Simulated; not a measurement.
# Al5Co2Ni3: from a guess to a relaxed structure

Aim: relax a trial structure of Al5Co2Ni3 and see where it ends.

Program: an electronic-structure code. Level of theory: DFT PBE, scalar-relativistic, plane waves, PAW. These are calculated values, not measurements.

1 further run of the same task is left out (it didn't finish). Runs told in other sessions of the task aren't counted.

### Step 1. Starting point

The structure is tetragonal, space group P4/mmm (No. 123). The conventional cell has a = 2.956 Å, b = 2.956 Å, c = 14.781 Å, α = 90.00°, β = 90.00°, γ = 90.00°. Al (site symmetry 4/mmm) has 8 Ni at 2.56 Å in its first shell of neighbours. Al (site symmetry 4mm) has 4 Co at 2.56 Å and 4 Ni at 2.56 Å in its first shell of neighbours. Co (site symmetry 4mm) has 8 Al at 2.56 Å in its first shell of neighbours. Ni (site symmetry 4mm) is surrounded by 8 Al at 2.56 Å. Around Ni (site symmetry 4/mmm) lie 8 Al at 2.56 Å.

Coordinates:

```xyz
10
Lattice="2.9562 0.0000 0.0000 0.0000 2.9562 0.0000 0.0000 0.0000 14.7809" Properties=species:S:1:pos:R:3 pbc="T T T"
Al    0.0000    0.0000    0.0000
Al    0.0000    0.0000    2.9562
Al    0.0000    0.0000    5.9124
Al    0.0000    0.0000    8.8686
Al    0.0000    0.0000   11.8247
Co    1.4781    1.4781    4.4343
Co    1.4781    1.4781   10.3466
Ni    1.4781    1.4781    1.4781
Ni    1.4781    1.4781    7.3905
Ni    1.4781    1.4781   13.3028
```

The start is an ordering of an alloy on its end members' structure types: elements ordered on the sites of the AlCo type, Ni/Co on Co (P4/mmm, No. 123).

### Step 2. The guess as it stands, on a coarse mesh

Contents of input.yaml:

```yaml
crystal:
  lattice:
    - [2.95618471, 0.0, 0.0]
    - [0.0, 2.95618471, 0.0]
    - [0.0, 0.0, 14.78092353]
  atoms:
    - { symbol: Al, position: [0.0, 0.0, 0.0] }
    - { symbol: Al, position: [0.0, 0.0, 0.2] }
    - { symbol: Al, position: [0.0, 0.0, 0.4] }
    - { symbol: Al, position: [0.0, 0.0, 0.6] }
    - { symbol: Al, position: [0.0, 0.0, 0.8] }
    - { symbol: Co, position: [0.5, 0.5, 0.3], spin: 3.0 }
    - { symbol: Co, position: [0.5, 0.5, 0.7], spin: 3.0 }
    - { symbol: Ni, position: [0.5, 0.5, 0.1], spin: 2.0 }
    - { symbol: Ni, position: [0.5, 0.5, 0.5], spin: 2.0 }
    - { symbol: Ni, position: [0.5, 0.5, 0.9], spin: 2.0 }
basis:
  ecutwfc: 420
kpoints:
  mp_grid: { grid: [6, 6, 2] }
hamiltonian:
  xc: pbe
scf:
  occupations: { method: gaussian, width: 0.1 }
  lower_state_search: "off"
output:
  forces: true
  stress: true
  eigenvalues: true
  populations: true
magnetization:
  spin_polarized: true
```

Command:

```
$ dft run input.yaml --threads 4 --pin off --max-ram 8192MiB --backend cpu --events-out ev --progress --plain --runs-dir out
```

Log (excerpt; [...] marks lines left out):

```text
[...]
SCF converged after 25 iterations
an eigenvalue changed by more than its tolerance at an iteration that met the thresholds in force, so the SCF went on 2 times, its first undamped step at iteration 22: the last check found none over its tolerance
Magnetization: 0.9051 μB (51.9525 up, 51.0475 down)
Absolute magnetization: 1.2728 μB (∫|ρ↑−ρ↓|, with the PAW one-centre terms)
Spin contamination: 0.0908 ħ² per cell (⟨S²⟩ above its minimum at these occupations)
[...]
Free energy (F): -30464.781219 eV
[...]
E sigma→0 (E₀):  -30464.769326 eV
Entropy (-TS):   -0.023787 eV (-2.379 meV/atom)
Fermi energy:    12.713774 eV
[...]
--- Forces (eV/Å), atoms counted from 1 ---
  atom   1  Al    -0.00000000     0.00000000     0.00000000
  atom   2  Al     0.00000000     0.00000000     0.37416950
  atom   3  Al     0.00000000     0.00000000    -0.39006576
  atom   4  Al     0.00000000     0.00000000     0.39006576
  atom   5  Al     0.00000000     0.00000000    -0.37416950
  atom   6  Co     0.00000000     0.00000000     0.06921511
  atom   7  Co     0.00000000     0.00000000    -0.06921511
  atom   8  Ni     0.00000000     0.00000000    -0.02630554
[...]
--- Stress (GPa, compression-positive) ---
      -11.195993       0.000000       0.000000
        0.000000     -11.195993       0.000000
        0.000000       0.000000     -10.435382
  P = ⅓ Tr σ = -10.9425 GPa (-109.425 kbar)
--- Band table (eV; the first three rows and the last of 40) ---
[...]
--- Löwdin populations: 10 sites ---
  site symbol       q [e]    m [muB]
     0     Al      3.3155     0.0022
     1     Al      3.2783    -0.0249
     2     Al      3.2780    -0.0219
     3     Al      3.2780    -0.0219
     4     Al      3.2783    -0.0249
     5     Co     16.5892     0.4897
     6     Co     16.5892     0.4897
     7     Ni     17.5030     0.0119
     8     Ni     17.5045     0.0349
     9     Ni     17.5030     0.0119
  spilling = 0.008574 (of n_electrons = 103.000000)
```

It took 15 s on 4 threads of Arm Neoverse V1, shared host; peak memory 0.71 GiB.

Per atom:

```csv
atom,moment in the atom's sphere (μB),Löwdin electrons
Al1,0.00,3.32
Al2,-0.01,3.28
Al3,-0.01,3.28
Al4,-0.01,3.28
Al5,-0.01,3.28
Co6,0.49,16.59
Co7,0.49,16.59
Ni8,0.01,17.50
Ni9,0.04,17.50
Ni10,0.01,17.50
```

The Löwdin counts miss 0.88 of the 103 electrons, which the atomic orbitals do not span, so they are no charges.

From the probe: pressure -10.9 GPa, largest force 0.39 eV/Å, gap on this mesh none (metal). A cheap, loose relaxation comes first.

### Step 3. Coarse relaxation

input.yaml, as its differences from that of step 2:

```diff
@@ -32 +32,6 @@
   spin_polarized: true
+relax:
+  adjacent_minimum: "off"
+  f_tol: 0.04
+  max_steps: 70
+  cell: { stress_tol: 0.4 }
```

Command:

```
$ dft run input.yaml --threads 4 --pin off --max-ram 8192MiB --backend cpu --events-out ev --progress --plain --runs-dir out
```

Log:

```text
Warning: RAYON_NUM_THREADS=4 ignored (pool sized by the plan → 4); use --threads N
Engine: dft, aarch64-unknown-linux-gnu
Pseudopotentials: kind: paw
Pseudopotential: Al, paw, valence charge 3, recommended cutoff 420 eV (normal), Al.paw
Pseudopotential: Co, paw, valence charge 17, recommended cutoff 420 eV (normal), Co.paw
Pseudopotential: Ni, paw, valence charge 18, recommended cutoff 420 eV (normal), Ni.paw
Functional definition: PBE
  parameter kappa = 0.804
  parameter beta = 0.06672455060314922
  exchange = pbe_x(kappa = kappa, mu = beta*pi^2/3)
  correlation = pbe_c(beta = beta)
Crystal: 10 atoms, lattice volume = 129.171 Å³
Basis set: ecut = 420 eV, 2453 PW (Γ), exchange–correlation on 40×40×200 points (8 copies of the dense FFT grid, shifted against one another)
Bands: 69, of which v1, the nominal top of the filled ones, is band 52 counted from 1 (51 counted from 0)
Symmetry: 16 space group operations
Space group: P4/mmm (ITA 123), of the structure as read, at distance tolerance 5.1e-5 Å
Magnetic group: BNS 123.339 (UNI 999), of the structure as read, at distance tolerance 5.1e-5 Å
k-points: 20 of 72
Non-local potential: Al, projectors of the file, l = 0: 2, l = 1: 2, l = 2: 1
Non-local potential: Co, projectors of the file, l = 0: 3, l = 1: 2, l = 2: 3, l = 3: 1
Non-local potential: Ni, projectors of the file, l = 0: 3, l = 1: 2, l = 2: 3, l = 3: 1
PAW form: soft (Blöchl's): semilocal exchange-correlation on the pseudo side does not see the compensation charge
PAW one-centre angular grid: Al, 110 points (default); XC on 64 Gauss nodes
PAW one-centre angular grid: Co, 590 points (default); XC on 64 Gauss nodes
PAW one-centre angular grid: Ni, 590 points (default); XC on 64 Gauss nodes
Initial density: superposition of atomic densities (chi_scale 0.1, normalization cell)
Starting moments: Σ|m| = 12 μB on 5 of 10 sites
Initial wavefunctions: pseudopotential atomic-orbital guess
Functional: x = pbe(κ = 0.804, μ = 0.2195149727645171), c = pbe(β = 0.06672455060314922)
SCF iter   1: F=—  HF=-30463.439051 eV  |F-HF|=—  |Δ(HF+E_count)|=         —  Δρ=1.86e-1 (↑9.25e-2 ↓1.86e-1)  dr2=1.29e1  dr2_m=2.25e1  M=3.196 μB ∫|m|=4.530 μB  β_m=0.30  ethr=3.10e-3  ⟨swp⟩=7.1  Hψ=11201  notcnv=0  defer=7
preconditioner: auto → Kerker (q_TF=auto, 2.627 Å⁻¹)  [metal: Δε(μ)=0.021 eV  Ē_g=8.058 eV  σ=0.100 eV  W_gap=0.11  n_scr=40 (ndim 8)  ℏωp=25.9 eV  f_vac=0.000  D(μ)=5.25/eV (n_scr^D=40)]
spin=Collinear: Kerker preconditioning applied to the charge; magnetization (m = ρ↑ − ρ↓) channel mixes plain (no charge-response kernel on spin).
SCF iter   2: F=—  HF=-30462.538700 eV  |F-HF|=—  |Δ(HF+E_count)|=   9.00e-1  Δρ=1.33e-1 (↑1.33e-1 ↓1.02e-1)  dr2=2.07e0  dr2_m=1.58e1  M=4.296 μB ∫|m|=5.823 μB  β_m=0.30  ethr=3.10e-3  ⟨swp⟩=2.7  Hψ=4729  notcnv=0  defer=329
Mixer restart at iter 2: flushing history
spin-set hold released at iteration 2 (the charge has settled, or the pull on large starting moments outlasts its swing): the magnetisation degrees of freedom join the quasi-Newton model from the next iteration; the mixer history was flushed
SCF iter   3: F=—  HF=-30463.420019 eV  |F-HF|=—  |Δ(HF+E_count)|=   8.81e-1  Δρ=1.19e-1 (↑8.98e-2 ↓1.19e-1)  dr2=5.45e0  dr2_m=1.25e1  M=3.323 μB ∫|m|=4.762 μB  β_m=0.65  ethr=2.01e-3  ⟨swp⟩=2.2  Hψ=4336  notcnv=0  defer=331
SCF iter   4: F=—  HF=-30465.351667 eV  |F-HF|=—  |Δ(HF+E_count)|=    1.93e0  Δρ=1.01e-1 (↑8.11e-2 ↓1.01e-1)  dr2=2.69e1  dr2_m=3.52e0  M=3.150 μB ∫|m|=4.282 μB  β_m=0.77  ethr=2.01e-3  ⟨swp⟩=3.1  Hψ=4481  notcnv=0  defer=326
SCF iter   5: F=—  HF=-30475.855324 eV  |F-HF|=—  |Δ(HF+E_count)|=    1.05e1  Δρ=2.18e-1 (↑2.06e-1 ↓2.18e-1)  dr2=2.05e2  dr2_m=6.06e-1  M=0.865 μB ∫|m|=1.352 μB  β_m=0.47  ethr=2.01e-3  ⟨swp⟩=4.0  Hψ=6859  notcnv=0  defer=313  recentre
SCF iter   6: F=—  HF=-30464.811488 eV  |F-HF|=—  |Δ(HF+E_count)|=    1.10e1  Δρ=3.40e-2 (↑3.40e-2 ↓2.53e-2)  dr2=2.15e0  dr2_m=5.15e-1  M=1.625 μB ∫|m|=2.465 μB  β_m=0.69  ethr=2.01e-3  ⟨swp⟩=3.9  Hψ=6975  notcnv=0  defer=315
SCF iter   7: F=—  HF=-30464.781344 eV  |F-HF|=—  |Δ(HF+E_count)|=   3.01e-2  Δρ=1.03e-2 (↑3.87e-3 ↓1.03e-2)  dr2=2.66e-1  dr2_m=2.70e-2  M=1.105 μB ∫|m|=1.617 μB  β_m=0.66  ethr=2.01e-3  ⟨swp⟩=2.0  Hψ=3645  notcnv=0  defer=321
SCF iter   8: F=—  HF=-30464.816368 eV  |F-HF|=—  |Δ(HF+E_count)|=   3.50e-2  Δρ=1.32e-2 (↑1.20e-2 ↓1.32e-2)  dr2=8.50e-1  dr2_m=5.96e-3  M=0.996 μB ∫|m|=1.413 μB  β_m=0.44  ethr=2.58e-4  ⟨swp⟩=2.0  Hψ=3710  notcnv=0  defer=322  recentre
SCF iter   9: F=—  HF=-30464.780709 eV  |F-HF|=—  |Δ(HF+E_count)|=   3.57e-2  Δρ=6.35e-3 (↑2.19e-3 ↓6.35e-3)  dr2=1.39e-1  dr2_m=8.14e-3  M=0.973 μB ∫|m|=1.380 μB  β_m=0.49  ethr=2.58e-4  ⟨swp⟩=2.0  Hψ=3761  notcnv=0  defer=322
SCF iter  10: F=—  HF=-30464.779966 eV  |F-HF|=—  |Δ(HF+E_count)|=   7.43e-4  Δρ=2.76e-3 (↑2.02e-3 ↓2.76e-3)  dr2=1.02e-2  dr2_m=5.90e-3  M=0.906 μB ∫|m|=1.231 μB  β_m=0.44  ethr=1.35e-4  ⟨swp⟩=1.1  Hψ=2897  notcnv=0  defer=322
SCF iter  11: F=—  HF=-30464.780863 eV  |F-HF|=—  |Δ(HF+E_count)|=   8.96e-4  Δρ=1.88e-3 (↑7.55e-4 ↓1.88e-3)  dr2=7.42e-3  dr2_m=1.71e-3  M=0.917 μB ∫|m|=1.262 μB  β_m=0.58  ethr=9.90e-6  ⟨swp⟩=1.5  Hψ=2582  notcnv=0  defer=322
SCF iter  12: F=—  HF=-30464.780940 eV  |F-HF|=—  |Δ(HF+E_count)|=   7.73e-5  Δρ=7.65e-4 (↑3.58e-4 ↓7.65e-4)  dr2=1.01e-3  dr2_m=2.39e-4  M=0.897 μB ∫|m|=1.253 μB  β_m=0.65  ethr=7.20e-6  ⟨swp⟩=1.6  Hψ=2829  notcnv=0  defer=322
SCF iter  13: F=—  HF=-30464.781169 eV  |F-HF|=—  |Δ(HF+E_count)|=   2.30e-4  Δρ=5.50e-4 (↑4.65e-4 ↓5.50e-4)  dr2=1.10e-3  dr2_m=9.64e-5  M=0.903 μB ∫|m|=1.255 μB  β_m=0.55  ethr=9.83e-7  ⟨swp⟩=2.0  Hψ=3352  notcnv=0  defer=322
SCF iter  14: F=—  HF=-30464.781159 eV  |F-HF|=—  |Δ(HF+E_count)|=   1.04e-5  Δρ=3.75e-4 (↑2.40e-4 ↓3.75e-4)  dr2=4.29e-4  dr2_m=8.76e-6  M=0.905 μB ∫|m|=1.262 μB  β_m=0.71  ethr=9.83e-7  ⟨swp⟩=2.0  Hψ=2814  notcnv=0  defer=322
SCF iter  15: F=—  HF=-30464.781177 eV  |F-HF|=—  |Δ(HF+E_count)|=   1.78e-5  Δρ=3.87e-4 (↑3.87e-4 ↓3.19e-4)  dr2=8.70e-4  dr2_m=6.33e-6  M=0.904 μB ∫|m|=1.261 μB  β_m=0.53  ethr=4.17e-7  ⟨swp⟩=2.0  Hψ=3115  notcnv=0  defer=322
SCF iter  16: F=—  HF=-30464.781165 eV  |F-HF|=—  |Δ(HF+E_count)|=   1.13e-5  Δρ=2.26e-4 (↑2.26e-4 ↓1.45e-4)  dr2=1.85e-4  dr2_m=3.23e-6  M=0.904 μB ∫|m|=1.262 μB  β_m=0.42  ethr=4.17e-7  ⟨swp⟩=1.1  Hψ=2448  notcnv=0  defer=322
SCF iter  17: F=—  HF=-30464.781169 eV  |F-HF|=—  |Δ(HF+E_count)|=   3.16e-6  Δρ=5.60e-5 (↑5.60e-5 ↓5.52e-5)  dr2=1.72e-5  dr2_m=8.33e-7  M=0.905 μB ∫|m|=1.265 μB  β_m=0.45  ethr=1.80e-7  ⟨swp⟩=1.3  Hψ=2511  notcnv=0  defer=322
SCF iter  18: F=—  HF=-30464.781220 eV  |F-HF|=—  |Δ(HF+E_count)|=   5.11e-5  Δρ=4.20e-5 (↑4.20e-5 ↓2.91e-5)  dr2=9.58e-6  dr2_m=1.20e-7  M=0.905 μB ∫|m|=1.266 μB  β_m=0.44  ethr=1.67e-8  ⟨swp⟩=1.7  Hψ=2774  notcnv=0  defer=322
SCF iter  19: F=—  HF=-30464.781219 eV  |F-HF|=—  |Δ(HF+E_count)|=   3.71e-7  Δρ=1.48e-5 (↑1.48e-5 ↓1.45e-5)  dr2=1.55e-6  dr2_m=2.36e-8  M=0.905 μB ∫|m|=1.266 μB  β_m=0.50  ethr=9.31e-9  ⟨swp⟩=1.0  Hψ=2438  notcnv=0  defer=322
SCF iter  20: F=—  HF=-30464.781219 eV  |F-HF|=—  |Δ(HF+E_count)|=   5.57e-8  Δρ=6.28e-6 (↑6.28e-6 ↓5.70e-6)  dr2=1.46e-7  dr2_m=7.12e-9  M=0.905 μB ∫|m|=1.266 μB  β_m=0.74  ethr=1.51e-9  ⟨swp⟩=1.1  Hψ=2473  notcnv=0  defer=322
iter 21 did not close the SCF: its close was put off until two iterations running show no level that it waits for move by more than its bar (scf_convergence_deferred on its scf_iter line)
SCF iter  21: F=-30464.781219 eV  HF=-30464.781219 eV  |F-HF|=7.91e-8  |Δ(HF+E_count)|=   1.18e-8  Δρ=4.77e-6 (↑4.77e-6 ↓3.93e-6)  dr2=8.44e-8  dr2_m=7.77e-10  M=0.905 μB ∫|m|=1.266 μB  β_m=0.69  ethr=9.71e-11  ⟨swp⟩=9.9  Hψ=11162  notcnv=0
iter 22 did not close the SCF: its close was put off until two iterations running show no level that it waits for move by more than its bar (scf_convergence_deferred on its scf_iter line)
SCF iter  22: F=-30464.781219 eV  HF=-30464.781219 eV  |F-HF|=1.46e-8  |Δ(HF+E_count)|=   4.21e-9  Δρ=1.90e-6 (↑1.10e-6 ↓1.90e-6)  dr2=1.50e-8  dr2_m=4.11e-10  M=0.905 μB ∫|m|=1.266 μB  β_m=0.63  ethr=8.19e-11  ⟨swp⟩=2.0  Hψ=7659  notcnv=0
SCF iter  23: F=-30464.781219 eV  HF=-30464.781219 eV  |F-HF|=1.35e-8  |Δ(HF+E_count)|=  4.37e-11  Δρ=1.35e-6 (↑1.35e-6 ↓1.29e-6)  dr2=1.37e-8  dr2_m=1.08e-10  M=0.905 μB ∫|m|=1.266 μB  ethr=1.46e-11  ⟨swp⟩=2.0  Hψ=6142  notcnv=0
SCF 1 converged in 23 iterations: F = -30464.781219 eV  dr2 = 1.37e-8
relax step   1: F+E_penalty+E_count = -30464.78121929 eV  Δ(F+E_penalty+E_count) = +0.000e0 eV  max|allowed force component| = 3.901e-1 eV/Å  Δτ_max = 0.0000 Å  P = -10.942 GPa  Ω = 129.171 Å³  (23 SCF iters, dr2 threshold 1.00e-7 eV, accepted)
[... 27 lines left out ...]
relax step   2: F+E_penalty+E_count = -30465.14846783 eV  Δ(F+E_penalty+E_count) = -3.672e-1 eV  max|allowed force component| = 1.076e-1 eV/Å  Δτ_max = 0.0384 Å  P = -3.187 GPa  Ω = 121.855 Å³  energy of the carried Pulay correction = +3.452e-3 eV  (15 SCF iters, dr2 threshold 1.00e-6 eV, accepted)
[... 24 lines left out ...]
relax step   3: F+E_penalty+E_count = -30465.18139492 eV  Δ(F+E_penalty+E_count) = -3.293e-2 eV  max|allowed force component| = 2.450e-2 eV/Å  Δτ_max = 0.0180 Å  P = +0.640 GPa  Ω = 118.972 Å³  energy of the carried Pulay correction = +4.869e-3 eV  (14 SCF iters, dr2 threshold 1.00e-6 eV, accepted)
[... 18 lines left out ...]
relax step   4: F+E_penalty+E_count = -30465.18308643 eV  Δ(F+E_penalty+E_count) = -1.692e-3 eV  max|allowed force component| = 1.066e-2 eV/Å  Δτ_max = 0.0017 Å  P = +0.105 GPa  Ω = 119.345 Å³  energy of the carried Pulay correction = +4.684e-3 eV  (11 SCF iters, dr2 threshold 1.00e-6 eV, accepted)
[... 14 lines left out ...]
relax step   5: F+E_penalty+E_count = -30465.17920761 eV  Δ(F+E_penalty+E_count) = +3.879e-3 eV  max|allowed force component| = 1.075e-2 eV/Å  Δτ_max = 0.0000 Å  P = +0.088 GPa  Ω = 119.345 Å³  stress off target by 3.29e-1 GPa  SCF on the basis re-selected at this cell (its energy is not comparable with the rows above)  (8 SCF iters)
basis re-selected at this cell: Δ(F+E_penalty+E_count) = +3.879e-3 eV, ΔP = -0.017 GPa vs the last step (what re-selecting the basis moved, of the pressure what is left beyond the Pulay correction that the steps carried, after the strain that the cell walked since its last selection, with what the two solves' SCF thresholds leave and, on support functions, any second-order correction that the steps lacked; it is no measure of the basis error at this ecutwfc). This SCF's stress stands 3.29e-1 GPa from its target on what of the cell is left free (relax.cell.stress_tol is 4.00e-1 GPa) and its largest allowed force component is 1.08e-2 eV/Å (relax.f_tol is 4.00e-2 eV/Å): within both
SCF converged after 8 iterations
Magnetization: 0.7538 μB (51.8769 up, 51.1231 down)
Absolute magnetization: 1.0607 μB (∫|ρ↑−ρ↓|, with the PAW one-centre terms)
Spin contamination: 0.0735 ħ² per cell (⟨S²⟩ above its minimum at these occupations)
Per-site moments (μB) at R_I (Å): [(-0.0005116467865510357, 1.0349897343542236), (-0.009945358179687863, 1.022088207216369), (-0.009294714397011312, 1.0173144251439057), (-0.009294714397011314, 1.0173144251439048), (-0.009945358179687955, 1.0220882072163693), (0.4203953205785705, 1.0173144251439057), (0.4203953205785711, 1.0173144251439048), (0.0014138594241121228, 1.034989734354224), (0.036944912334473834, 1.0331819235395), (0.0014138594241118782, 1.0349897343542236)]
Free energy (F): -30465.179208 eV
Harris-Foulkes:  -30465.179208 eV  (|F-HF|=1.84e-9)
Internal energy: -30465.156628 eV  (E = F + TS)
E sigma→0 (E₀):  -30465.167918 eV
Entropy (-TS):   -0.022580 eV (-2.258 meV/atom)
Fermi energy:    14.040265 eV
--- Per-component energies (eV) ---
  E_band       = -1592.596089
  E_kinetic    = 1897.762624
  E_local      = -20767.134389  (includes V_loc(G=0)·N_el)
  E_nonlocal   = 2876.659417
  E_hartree    = 8947.331816
  E_xc         = -779.477120
  E_vxc        = -894.382569  (∫ρ·V_xc dr)
  E_paw        = -10271.840859  (= ΣΔE_a)
  E_vpaw       = -2600.163328  (= ΣTr[D̂ρ^β])
  E_aug_tail   = 0.001494  (compensation charges beyond the density's cutoff)
  E_ewald      = -12368.459610
  E_smearing   = -0.022580  (= −TS)
  E_closure    = -0.000000  (closes the sum)
  Σ components = -30465.179208   (vs F -30465.179208, Δ=0.00e0)
--- Forces (eV/Å), atoms counted from 1 ---
  atom   1  Al     0.00000000     0.00000000     0.00000000
  atom   2  Al     0.00000000     0.00000000     0.00107219
  atom   3  Al     0.00000000     0.00000000     0.00436434
  atom   4  Al     0.00000000     0.00000000    -0.00436434
  atom   5  Al     0.00000000     0.00000000    -0.00107219
  atom   6  Co     0.00000000     0.00000000    -0.00541841
  atom   7  Co     0.00000000     0.00000000     0.00541841
  atom   8  Ni     0.00000000     0.00000000     0.01075096
  atom   9  Ni    -0.00000000    -0.00000000     0.00000000
  atom  10  Ni     0.00000000     0.00000000    -0.01075096
  max |Σ_I F_I| component: 6.11e-30 eV/Å
--- Stress (GPa, compression-positive) ---
       -0.032260       0.000000       0.000000
        0.000000      -0.032260       0.000000
        0.000000       0.000000       0.328552
  P = ⅓ Tr σ = 0.0880 GPa (0.880 kbar)
--- Band table (eV; the first three rows and the last of 40) ---
  k-point 0 ↑: bands = ["-89.4220", "-89.3543", "-89.3539", "-80.8409", "-80.8409", "-49.8616", "-49.8056", "-49.8056", "-49.7690", "-49.7690", "-49.7685", "-49.7685", "-49.7399", "-49.7321", "-44.1611", "-44.1611", "-44.1611", "-44.1611", "-44.0943", "-44.0942", "2.9382", "3.6111", "3.6944", "5.6902", "5.7071", "8.6218", "8.6733", "10.5458", "10.6508", "10.7861", "10.8099", "10.8897", "10.9807", "11.2285", "11.2715", "11.9200", "11.9200", "11.9489", "11.9489", "12.2134", "12.2134", "12.4647", "12.4884", "12.5226", "12.7314", "12.7314", "12.8560", "12.8560", "13.2001", "13.2017", "13.4683", "13.7083", "15.6008", "15.6767", "19.1339", "19.8618", "19.8618", "20.7559", "20.7559", "20.7927", "20.7927", "22.1114", "22.1575", "22.2705", "22.2898", "22.4087", "22.4373", "23.0879", "23.0879"]
[... 3 lines left out ...]
--- Relaxed structure (4 steps of the walk, 4 accepted, 1 SCFs on fresh bases) ---
  F+E_penalty+E_count = -30465.17920761 eV   max|allowed force component| = 1.075e-2 eV/Å   (the final SCF, on the basis selected at the relaxed cell)
  cell:  # Å, volume = 119.3452 Å³
    - [2.8591150876462073, 2.18218816246238e-34, 0.0]
    - [2.18218816246238e-34, 2.8591150876462073, 0.0]
    - [0.0, 0.0, 14.59962203278673]
  atoms:
    - { symbol: Al, position: [-3.257458740437156e-36, 2.990245328135671e-36, 3.5208695974698823e-20] }
    - { symbol: Al, position: [3.135304037670763e-35, 2.2267784358457125e-36, 0.20385949442274545] }
    - { symbol: Al, position: [-6.311326309596991e-36, -5.726001692174689e-37, 0.3987254510537159] }
    - { symbol: Al, position: [-8.347238022370213e-36, -5.726001692174688e-37, 0.6012745489462842] }
    - { symbol: Al, position: [3.135304037670763e-35, -6.36222410241632e-38, 0.7961405055772545] }
    - { symbol: Co, position: [0.5, 0.5, 0.30198123360566287] }
    - { symbol: Co, position: [0.5, 0.5, 0.698018766394337] }
    - { symbol: Ni, position: [0.5, 0.5, 0.10178222997970904] }
    - { symbol: Ni, position: [0.5, 0.5, 0.5] }
    - { symbol: Ni, position: [0.5, 0.5, 0.898217770020291] }
--- Löwdin populations: 10 sites ---
  site symbol       q [e]    m [muB]
     0     Al      3.2983    -0.0028
     1     Al      3.2478    -0.0177
     2     Al      3.2505    -0.0166
     3     Al      3.2505    -0.0166
     4     Al      3.2478    -0.0177
     5     Co     16.6270     0.4156
     6     Co     16.6270     0.4156
     7     Ni     17.5173     0.0005
     8     Ni     17.5178     0.0297
     9     Ni     17.5173     0.0005
  spilling = 0.008727 (of n_electrons = 103.000000)
```

Run time: 43 s. Hardware: 4 threads of Arm Neoverse V1, shared host; peak memory 0.7 GiB.

Step by step:

```csv
step,E - E(step 1) (eV/cell),largest force component (eV/Å),pressure (GPa),volume (Å³)
1,0.0000,0.3901,-10.94,129.17
2,-0.3672,0.1076,-3.19,121.85
3,-0.4002,0.0245,0.64,118.97
4,-0.4019,0.0107,0.11,119.35
5,-0.3980,0.0108,0.09,119.35
```

Step 1 is the start. Step 5 repeats the geometry before it on a plane-wave basis chosen anew for that cell, so its energy need not be comparable with the rows above.

|  | before | after | change |
| --- | --- | --- | --- |
| a (Å) | 2.956 | 2.859 | -3.3 % |
| b (Å) | 2.956 | 2.859 | -3.3 % |
| c (Å) | 14.781 | 14.600 | -1.2 % |
| volume (Å³/atom) | 12.92 | 11.93 | -7.6 % |
| shortest distance (Å) | 2.560 | 2.466 | -3.7 % |
| space group (0.01 Å) | P4/mmm | P4/mmm | same |

Forces and stress were held to the start's 16 operations: a distortion of lower symmetry was not tested.

Site by site:

```csv
atom,moment in the atom's sphere (μB),Löwdin electrons
Al1,0.00,3.30
Al2,-0.01,3.25
Al3,-0.01,3.25
Al4,-0.01,3.25
Al5,-0.01,3.25
Co6,0.42,16.63
Co7,0.42,16.63
Ni8,0.00,17.52
Ni9,0.04,17.52
Ni10,0.00,17.52
```

The Löwdin counts miss 0.90 of the 103 electrons, which the atomic orbitals do not span, so they are no charges.

(Part 1 of 2 ends here.)
